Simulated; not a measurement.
# AgPt3: stress in a strained cell

AgPt3 is deformed so: equal xx and yy strain of -2 %. What stress and forces result, by LAPW, PAW and all-electron datasets made for the crystal?

Method: DFT LDA, scalar-relativistic.

## (1) The starting structure

The structure is cubic, space group Pm-3m (No. 221). Conventional cell: a = 3.900 Å, b = 3.900 Å, c = 3.900 Å, α = 90.00°, β = 90.00°, γ = 90.00°. Ag (site symmetry m-3m) is surrounded by 12 Pt at 2.76 Å. Around Pt (site symmetry 4/mmm) lie 4 Ag at 2.76 Å and 8 Pt at 2.76 Å.

Coordinates:

```
CELL_PARAMETERS angstrom
3.90000 0.00000 0.00000
0.00000 3.90000 0.00000
0.00000 0.00000 3.90000
ATOMIC_POSITIONS crystal
Ag 0.00000 0.00000 0.00000
Pt 0.00000 0.50000 0.50000
Pt 0.50000 0.00000 0.50000
Pt 0.50000 0.50000 0.00000
```

Atoms are numbered in the order of the input: Ag1, Pt2, Pt3, Pt4.

## (2) After the deformation

Space group Pm-3m before, P4/mmm after.

## (3) Full-potential LAPW

Contents of input.yaml:

```yaml
crystal:
  lattice:
    - [3.822, 0.0, 0.0]
    - [0.0, 3.822, 0.0]
    - [0.0, 0.0, 3.9]
  atoms:
    - { symbol: Ag, position: [0.0, 0.0, 0.0] }
    - { symbol: Pt, position: [0.0, 0.5, 0.5] }
    - { symbol: Pt, position: [0.5, 0.0, 0.5] }
    - { symbol: Pt, position: [0.5, 0.5, 0.0] }
kpoints:
  mp_grid: { grid: [9, 9, 9] }
  band_path:
    path:
      - [0.0, 0.0, 0.0]
      - [0.0, 0.5, 0.0]
      - [0.5, 0.5, 0.0]
      - [0.0, 0.0, 0.0]
      - [0.0, 0.0, 0.5]
      - [0.0, 0.5, 0.5]
      - [0.5, 0.5, 0.5]
      - [0.0, 0.0, 0.5]
      - [0.0, 0.5, 0.0]
    npoints: 5
scf:
  occupations: { method: fermi_dirac, width: 0.08 }
hamiltonian:
  xc: lda
  pseudopotentials: { kind: all_electron, lapw: { basis_error: 0.0005 } }
output:
  forces: true
  stress: true
  eigenvalues: true
```

The run is started by

```bash
$ dft run input.yaml --threads 1 --pin off --max-ram 4096MiB --backend cpu --events-out ev --progress --plain --runs-dir out
```

Log, cut to the lines that bear on the results:

```text
LAPW: plane waves up to 8.997 Å⁻¹, error target 5.0e-4 eV per atom; small_component_spin mean_spin; Ag in spheres of 1.351 Å, 29 of its electrons in bands, Dirac shells []; Pt in spheres of 1.351 Å, 42 of its electrons in bands, Dirac shells []
[...]
Pseudopotentials: kind: all_electron
Pseudopotential: Ag, LAPW, valence charge 29, Koelling and Harmon's equation, gaussian nucleus
Pseudopotential: Pt, LAPW, valence charge 42, Koelling and Harmon's equation, gaussian nucleus
Functional definition: SPW92
[...]
Crystal: 4 atoms, lattice volume = 56.970 Å³
Basis set: ecut = 308.39351366209127 eV, 723 PW (Γ), exchange–correlation at level 2
Bands: 93, of which v1, the nominal top of the filled ones, is band 78 counted from 1 (77 counted from 0)
Symmetry: 16 space group operations
Space group: P4/mmm (ITA 123), of the structure as read, at distance tolerance 3.8e-5 Å
k-points: 75 of 729
[...]
SCF iter   1: F=—  HF=-1646563.734586 eV  |F-HF|=—  |Δ(HF+E_count)|=         —  Δρ=3.20e-2  dr2=3.11e-1  ethr=2.00e-4  ⟨swp⟩=2.9  Hψ=43162  notcnv=0
[...]
the basis was enlarged: its passes take 1.4 MiB over the memory plan, 1 of 1 planned eigensolver slots
[...]
SCF iter  13: F=-1646562.307075 eV  HF=-1646562.307075 eV  |F-HF|=1.86e-8  |Δ(HF+E_count)|=   3.42e-8  Δρ=3.42e-6  dr2=5.38e-9  ethr=1.97e-11 (applied; sched 7.60e-12)  ⟨swp⟩=2.0  Hψ=20361  notcnv=0
[...]
NSCF: frozen V_eff on 41 k-points
SCF converged after 13 iterations
Free energy (F): -1646562.307075 eV
[...]
E sigma→0 (E₀):  -1646562.274468 eV
Entropy (-TS):   -0.065214 eV (-16.303 meV/atom)
Fermi energy:    28.507401 eV
[...]
--- Forces (eV/Å), atoms counted from 1 ---
  atom   1  Ag    -0.00000000     0.00000000     0.00000000
  atom   2  Pt    -0.00000000     0.00000000     0.00000000
  atom   3  Pt    -0.00000000    -0.00000000    -0.00000000
  atom   4  Pt     0.00000000    -0.00000000    -0.00000000
[...]
--- Stress (GPa, compression-positive) ---
       15.592840      -0.000000      -0.000000
       -0.000000      15.592840      -0.000000
       -0.000000      -0.000000      12.788893
  P = ⅓ Tr σ = 14.6582 GPa (146.582 kbar)
--- Band table (eV; the first three rows and the last of 75) ---
[...]
```

Run time: 2.1 min. Hardware: 1 thread of Intel Xeon 6975P-C (Granite Rapids), shared host; peak memory 1.4 GiB.

Result: pressure 14.66 GPa; no gap.

## (4) Frozen-core PAW

Contents of input.yaml:

```yaml
crystal:
  lattice:
    - [3.822, 0.0, 0.0]
    - [0.0, 3.822, 0.0]
    - [0.0, 0.0, 3.9]
  atoms:
    - { symbol: Ag, position: [0.0, 0.0, 0.0] }
    - { symbol: Pt, position: [0.0, 0.5, 0.5] }
    - { symbol: Pt, position: [0.5, 0.0, 0.5] }
    - { symbol: Pt, position: [0.5, 0.5, 0.0] }
kpoints:
  mp_grid: { grid: [9, 9, 9] }
scf:
  occupations: { method: fermi_dirac, width: 0.08 }
hamiltonian:
  xc: lda
  pseudopotentials: { kind: paw }
output:
  forces: true
  stress: true
  eigenvalues: true
  efg: { contact_densities: true }
  write_density: true
  write_potential: true
  elf: true
  volumetric_format: npy
```

The run is started by

```bash
$ dft run input.yaml --threads 1 --pin off --max-ram 4096MiB --backend cpu --events-out ev --progress --plain --runs-dir out
```

Log, cut to the lines that bear on the results:

```text
Ag, Pt: output.efg is read without spin–orbit coupling, which moves field gradients at and beside such atoms by some per cent and up to a factor of two; PAW files take it under magnetization.noncollinear and magnetization.spin_orbit
[...]
Pseudopotentials: kind: paw
Pseudopotential: Ag, paw, valence charge 19, recommended cutoff 420 eV (normal)
Pseudopotential: Pt, paw, valence charge 18, recommended cutoff 420 eV (normal)
[... 1 set-up line as earlier in the session ...]
[...]
Crystal: 4 atoms, lattice volume = 56.970 Å³
Basis set: ecut = 420 eV, 1101 PW (Γ)
Bands: 44, of which v1, the nominal top of the filled ones, is band 37 counted from 1 (36 counted from 0)
[... 2 set-up lines as earlier in the session ...]
k-points: 75 of 729
[...]
--- Stress (GPa, compression-positive) ---
       15.574399      -0.000000      -0.000000
       -0.000000      15.574399      -0.000000
       -0.000000      -0.000000      12.774009
  P = ⅓ Tr σ = 14.6409 GPa (146.409 kbar)
--- PAW observables at the nuclei: V_zz in 10²¹ V/m², potentials from the cell's mean, atoms counted from 1 ---
  atom   1  Ag V_zz =    +0.185010   η = 0.0000   by run symmetry: allowed
            electrostatic potential = -7493.167067 V   contact ρ = 944554.352436 e/Å³
  atom   2  Pt V_zz =    -0.567588   η = 0.0784   by run symmetry: allowed
            electrostatic potential = -16129.463842 V   contact ρ = 12038574.776529 e/Å³
  atom   3  Pt V_zz =    -0.567588   η = 0.0784   by run symmetry: allowed
            electrostatic potential = -16129.463842 V   contact ρ = 12038574.776529 e/Å³
  atom   4  Pt V_zz =    +1.492507   η = 0.0000   by run symmetry: allowed
            electrostatic potential = -16129.468745 V   contact ρ = 12038568.965377 e/Å³
--- Band table (eV; the first three rows and the last of 75) ---
[...]
```

Wall time 7 s (1 thread of Intel Xeon 6975P-C (Granite Rapids), shared host); peak memory 0.55 GiB.

In short: pressure 14.64 GPa; no gap; Vzz Ag1 0.19 (η = 0.00), Pt2 -0.57 (η = 0.08), Pt4 1.49 (η = 0.00) (10²¹ V/m²).

Density in a lattice plane of the grid's cell (edges 3.82 and 3.90 Å, at 0.000 of the third edge), which holds Ag and Pt.

Values in e/Å³, 12 rows by 12 columns:
```
14.33  9.82  3.41  0.62  0.26  0.19  0.18  0.19  0.26  0.62  3.41  9.82
 4.85  3.27  1.19  0.41  0.29  0.30  0.31  0.30  0.29  0.41  1.19  3.27
 0.72  0.58  0.40  0.35  0.49  0.74  0.91  0.74  0.49  0.35  0.40  0.58
 0.25  0.25  0.29  0.50  1.43  3.32  4.49  3.32  1.43  0.50  0.29  0.25
 0.16  0.19  0.31  0.80  3.44  7.68  9.73  7.68  3.44  0.80  0.31  0.19
 0.15  0.18  0.34  1.01  4.71  9.83 12.02  9.83  4.71  1.01  0.34  0.18
 0.16  0.19  0.31  0.80  3.44  7.68  9.73  7.68  3.44  0.80  0.31  0.19
 0.25  0.25  0.29  0.50  1.43  3.32  4.49  3.32  1.43  0.50  0.29  0.25
 0.72  0.58  0.40  0.35  0.49  0.74  0.91  0.74  0.49  0.35  0.40  0.58
 4.85  3.27  1.19  0.41  0.29  0.30  0.31  0.30  0.29  0.41  1.19  3.27
14.33  9.82  3.41  0.62  0.26  0.19  0.18  0.19  0.26  0.62  3.41  9.82
21.16 14.55  5.14  0.80  0.26  0.16  0.15  0.16  0.26  0.80  5.14 14.55
```
Columns run along the first of these edges and rows up along the second, over one cell in 12 and 12 even steps from the bottom left corner. Atoms in the plane (fractional): Ag at (0.00, 0.00), Pt at (0.50, 0.50).

ELF in the same plane.

Ten even steps from ' ' (0.13) to '@' (0.87):
```
@@%%##**++--..                      ..--++**##%%
####**++==::..                      ..::==++**##
++++++==::..        ..........        ..::==++++
------::..      ..................      ..::----
......      ....::::::::::::::::::....      ....
          ....::----====++====----::....        
        ....::--==++**********++==--::....      
        ....::==++**##########**++==::....      
        ..::--==**##############**==--::..      
        ..::--==**##############**==--::..      
        ..::--==**##############**==--::..      
        ....::==++**##########**++==::....      
        ....::--==++**********++==--::....      
          ....::----====++====----::....        
......      ....::::::::::::::::::....      ....
------::..      ..................      ..::----
++++++==::..        ..........        ..::==++++
####**++==::..                      ..::==++**##
@@%%##**++--..                      ..--++**##%%
@@@@%%**++--::                      ::--++**%%@@
```
Columns run along the first of these edges and rows up along the second, over one cell in 24 and 20 even steps from the bottom left corner. Atoms in the plane (fractional): Ag at (0.00, 0.00), Pt at (0.50, 0.50).

Both are smooth fields of the valence electrons: close to the nuclei they are not physical.

## (5) All-electron PAW on datasets made for the crystal

input.yaml, as its differences from that of step 4:

```diff
@@ -16,3 +16,3 @@
   xc: lda
-  pseudopotentials: { kind: paw }
+  pseudopotentials: { kind: all_electron, datasets: crystal }
 output:
@@ -22,5 +22 @@
   efg: { contact_densities: true }
-  write_density: true
-  write_potential: true
-  elf: true
-  volumetric_format: npy
```

The run is started by

```bash
$ dft run input.yaml --threads 1 --pin off --max-ram 4096MiB --backend cpu --events-out ev --progress --plain --runs-dir out
```

Log, cut to the lines that bear on the results:

```text
[...]
Ag, Pt: output.efg is read without spin–orbit coupling, which moves field gradients at and beside such atoms by some per cent and up to a factor of two; PAW files take it under magnetization.noncollinear and magnetization.spin_orbit
[...]
[... 1 set-up line as earlier in the session ...]
Pseudopotential: Ag, paw, valence charge 19, recommended cutoff 280 eV (normal), Koelling and Harmon's equation, gaussian nucleus
Pseudopotential: Pt, paw, valence charge 18, recommended cutoff 280 eV (normal), Koelling and Harmon's equation, gaussian nucleus
[... 1 set-up line as earlier in the session ...]
[...]
Crystal: 4 atoms, lattice volume = 56.970 Å³
Basis set: ecut = 280 eV, 619 PW (Γ)
Bands: 44, of which v1, the nominal top of the filled ones, is band 37 counted from 1 (36 counted from 0)
[... 2 set-up lines as earlier in the session ...]
[...]
--- Stress (GPa, compression-positive) ---
       15.596322      -0.000000      -0.000000
       -0.000000      15.596322      -0.000000
       -0.000000      -0.000000      12.792187
  P = ⅓ Tr σ = 14.6616 GPa (146.616 kbar)
--- PAW observables at the nuclei: V_zz in 10²¹ V/m², potentials from the cell's mean, atoms counted from 1 ---
  atom   1  Ag V_zz =    +0.189029   η = 0.0000   by run symmetry: allowed
            electrostatic potential = -7489.004300 V   contact ρ = 944535.222401 e/Å³
  atom   2  Pt V_zz =    -0.573161   η = 0.2049   by run symmetry: allowed
            electrostatic potential = -16122.969752 V   contact ρ = 12031213.636788 e/Å³
  atom   3  Pt V_zz =    -0.573161   η = 0.2049   by run symmetry: allowed
            electrostatic potential = -16122.969750 V   contact ρ = 12031213.636769 e/Å³
  atom   4  Pt V_zz =    +1.491003   η = 0.0000   by run symmetry: allowed
            electrostatic potential = -16122.975556 V   contact ρ = 12031207.886537 e/Å³
--- Band table (eV; the first three rows and the last of 75) ---
[...]
```

It took 33 s on 1 thread of Intel Xeon 6975P-C (Granite Rapids), shared host; peak memory 1.2 GiB.

Result: pressure 14.66 GPa; no gap; Vzz Ag1 0.19 (η = 0.00), Pt2 -0.57 (η = 0.20), Pt4 1.49 (η = 0.00) (10²¹ V/m²).

## (6) Side by side

Stress (GPa, compression positive):

```
          method     xx     yy     zz    yz    xz    xy
            LAPW  15.59  15.59  12.79  0.00  0.00  0.00
             PAW  15.57  15.57  12.77  0.00  0.00  0.00
crystal datasets  15.60  15.60  12.79  0.00  0.00  0.00
```

```
          method  pressure (GPa)  Vzz Ag1 (10²¹ V/m²)  Vzz Pt2 (10²¹ V/m²)  Vzz Pt4 (10²¹ V/m²)  SCF cycles, by the record's count
            LAPW           14.66                    –                    –                    –                                 13
             PAW           14.64                 0.19                -0.57                 1.49                                  6
crystal datasets           14.66                 0.19                -0.57                 1.49                                 12
```

## (7) What came out

| quantity | value |
| --- | --- |
| pressure | LAPW 14.66, PAW 14.64, crystal datasets 14.66 GPa |
| largest shear or deviatoric stress (LAPW) | 1.87 GPa |

The largest part of the stress beyond the pressure is 1.87 GPa in size, in the zz component; the atoms are carried along and not relaxed. No run of the undeformed cell stands beside it, so pressure and stress hold what the given cell had before the change, as far as its symmetry allows. PAW: stress within 0.02 GPa of LAPW. Crystal datasets: stress within 0.01 GPa of LAPW. Spin-orbit coupling is left out, though the cell holds Pt; in elements this heavy it can shift bands and gaps by tenths of an eV.
